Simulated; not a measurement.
Run this with the program, Python API and show what comes out.

`drho_pt3pbc.py`:
```python
# -*- coding: utf-8 -*-
import dft as az
import numpy as np

vectors0 = np.array([
    [4.348043, 0.0, 0.0],
    [0.0, 4.348043, 0.0],
    [0.0, 0.0, 4.348043],
])
sites = [
    ("Pt", (0.0, 0.5, 0.5)),
    ("Pt", (0.5, 0.5, 0.0)),
    ("Pt", (0.5, 0.0, 0.5)),
    ("Pb", (0.0, 0.0, 0.0)),
    ("C", (0.5, 0.5, 0.5)),
]


def build(cell):
    crystal = az.Crystal(lattice=az.Lattice.of(cell))
    for symbol, position in sites:
        crystal = crystal.atom(symbol, position)
    return crystal

def solve(crystal):
    return (
        crystal.calculation()
        .functional("PBEsol")
        .occupations(az.OccupationsMethod.COLD, width=0.05)
        .basis(460, grid_basis="typed")
        .kpoints(5, 5, 5)
        .density()
        .run(threads=1)
    )


whole = solve(build(vectors0))
difference = whole.density().channels[0].density_e_per_ang3.copy()
binding = whole.report["free_energy_ev"]
for element in ["Pt", "Pb", "C"]:
    part = az.Crystal(lattice=az.Lattice.of(vectors0))
    for symbol, position in sites:
        if symbol == element:
            part = part.atom(symbol, position)
    alone = solve(part)
    difference -= alone.density().channels[0].density_e_per_ang3
    binding -= alone.report["free_energy_ev"]
    print(f"{element} sublattice: {alone.report['n_electrons']:g} electrons, {alone.report['n_iterations']} iterations")

voxel = abs(np.linalg.det(vectors0)) / difference.size
print(f"energy of the crystal less its unpolarised sublattices: {binding / len(sites):.4f} eV/atom")
print(f"net charge of the difference {difference.sum() * voxel:.5f} e, charge moved {0.5 * np.abs(difference).sum() * voxel:.3f} e")
print(f"extremes {difference.min():.4f} and {difference.max():.4f} e/A^3")
for (symbol, position) in sites:
    index = tuple(int(round(p * n)) % n for p, n in zip(position, difference.shape))
    print(f"  change of the pseudo-density at the grid point nearest {symbol}: {difference[index]:+.4f} e/A^3")
profile = difference.mean(axis=(0, 1))
print("planar mean along the third vector:", np.round(profile[:: max(len(profile) // 12, 1)], 4))
```

Running `python drho_pt3pbc.py` prints:
```text
Pt sublattice: 54 electrons, 7 iterations
Pb sublattice: 14 electrons, 6 iterations
C sublattice: 4 electrons, 6 iterations
energy of the crystal less its unpolarised sublattices: -2.8697 eV/atom
net charge of the difference 0.00000 e, charge moved 0.842 e
extremes -0.6941 and 0.2743 e/A^3
  change of the pseudo-density at the grid point nearest Pt: -0.0105 e/A^3
  change of the pseudo-density at the grid point nearest Pt: -0.0105 e/A^3
  change of the pseudo-density at the grid point nearest Pt: -0.0105 e/A^3
  change of the pseudo-density at the grid point nearest Pb: -0.0113 e/A^3
  change of the pseudo-density at the grid point nearest C: +0.1469 e/A^3
planar mean along the third vector: [-0.0157  0.0062 -0.0013 -0.0068 -0.0006  0.0043  0.0048  0.0026 -0.0028
  0.0026  0.0048  0.0043 -0.0006 -0.0068 -0.0013  0.0062]
```

Notes:
- The mesh is modest for a metal, so energies can be off by several to tens of meV an atom and pressures by half a GPa or more; differences at equal mesh fare better.
- Spin-orbit coupling, which matters for elements this heavy, is left out.
- Grid values close to the nuclei reflect the PAW or pseudopotential construction, not the all-electron fields.
- The structure comes from a database of computed cells and needn't be a stable or known phase.
- Charge moved counts every rearrangement, bonding and polarisation too, and is no transfer between atoms; the bare sublattices are artificial references. Values near the nuclei depend on the potentials.
- Hardware and time: 1.6 s on 1 thread of AMD EPYC 9R05 (Zen 5), with other jobs on the host, peak memory 0.43 GiB.

(A comment or docstring line of the script was reworded after the run, the code is as it ran; lines on the test bed's own set-up are left out of the output.)
